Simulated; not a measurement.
**Li6Br3N: which structure is lowest**

Aim: relax 2 candidate structures of Li6Br3N by the same steps and rank them by energy.

Program: an electronic-structure code. Level of theory: DFT PBEsol, scalar-relativistic, plane waves, PAW. These are calculated values, not measurements.

**1. Starting point**

Symmetry: Fm-3m, No. 225, cubic system. The conventional cell has a = 8.895 Å, b = 8.895 Å, c = 8.895 Å, α = 90.00°, β = 90.00°, γ = 90.00°. Li (site symmetry 4mm) has 1 N at 1.33 Å in its first shell of neighbours. Br (site symmetry -43m) is surrounded by 12 Li at 3.27 Å. Br (site symmetry m-3m) has 6 Li at 3.12 Å in its first shell of neighbours. N (site symmetry m-3m) has 6 Li at 1.33 Å in its first shell of neighbours.

Coordinates:

```xyz
10
Lattice="0.0000 4.4475 4.4475 4.4475 0.0000 4.4475 4.4475 4.4475 0.0000" Properties=species:S:1:pos:R:3 pbc="T T T"
Li    3.1221    4.4475    4.4475
Li    4.4475    3.1221    4.4475
Li    5.7729    4.4475    4.4475
Li    4.4475    5.7729    4.4475
Li    4.4475    4.4475    3.1221
Li    4.4475    4.4475    5.7729
Br    2.2237    2.2237    2.2237
Br    6.6712    6.6712    6.6712
Br    0.0000    0.0000    0.0000
N     4.4475    4.4475    4.4475
```

This is candidate A: structure reported for this formula (Fm-3m, No. 225).

**2. A first look at the start (candidate A)**

File input.yaml:

```yaml
crystal:
  lattice:
    - [0.0, 4.4475, 4.4475]
    - [4.4475, 0.0, 4.4475]
    - [4.4475, 4.4475, 0.0]
  atoms:
    - { symbol: Li, position: [0.649, 0.351, 0.351] }
    - { symbol: Li, position: [0.351, 0.649, 0.351] }
    - { symbol: Li, position: [0.351, 0.649, 0.649] }
    - { symbol: Li, position: [0.649, 0.351, 0.649] }
    - { symbol: Li, position: [0.351, 0.351, 0.649] }
    - { symbol: Li, position: [0.649, 0.649, 0.351] }
    - { symbol: Br, position: [0.25, 0.25, 0.25] }
    - { symbol: Br, position: [0.75, 0.75, 0.75] }
    - { symbol: Br, position: [0.0, 0.0, 0.0] }
    - { symbol: "N", position: [0.5, 0.5, 0.5] }
basis:
  ecutwfc: 420
kpoints:
  mp_grid: { grid: [4, 4, 4] }
hamiltonian:
  xc: pbesol
scf:
  occupations: { method: gaussian, width: 0.1 }
  lower_state_search: "off"
output:
  forces: true
  stress: true
  eigenvalues: true
```

Launch:

```console
$ dft run input.yaml --threads 1 --pin off --max-ram 2560MiB --backend cpu --events-out ev --progress --plain --runs-dir out
```

What it wrote, cut to the lines that bear on the results:

```text
[...]
SCF converged after 8 iterations
Free energy (F): -9796.680799 eV
[...]
E sigma→0 (E₀):  -9796.680799 eV
Fermi energy:    3.084883 eV
[...]
--- Forces (eV/Å), atoms counted from 1 ---
  atom   1  Li   -17.36072848     0.00000000    -0.00000000
  atom   2  Li    -0.00000000   -17.36072848    -0.00000000
  atom   3  Li    17.36072848    -0.00000000     0.00000000
  atom   4  Li     0.00000000    17.36072848    -0.00000000
  atom   5  Li    -0.00000000     0.00000000   -17.36072848
  atom   6  Li     0.00000000     0.00000000    17.36072848
  atom   7  Br     0.00000000     0.00000000     0.00000000
  atom   8  Br    -0.00000000     0.00000000    -0.00000000
[...]
--- Stress (GPa, compression-positive) ---
       35.151195       0.000000      -0.000000
       -0.000000      35.151195      -0.000000
        0.000000      -0.000000      35.151195
  P = ⅓ Tr σ = 35.1512 GPa (351.512 kbar)
--- Band table (eV; the first three rows and the last of 8) ---
[...]
```

It took 3 s on 1 thread of Arm Neoverse V2, shared host; peak memory 0.39 GiB.

Read-out: pressure 35.2 GPa, largest force 17.36 eV/Å, gap on this mesh 2.86 eV. With stress or forces this large, a rough relaxation on a coarse mesh goes ahead of the careful one.

(Part 1 of 4 ends here.)
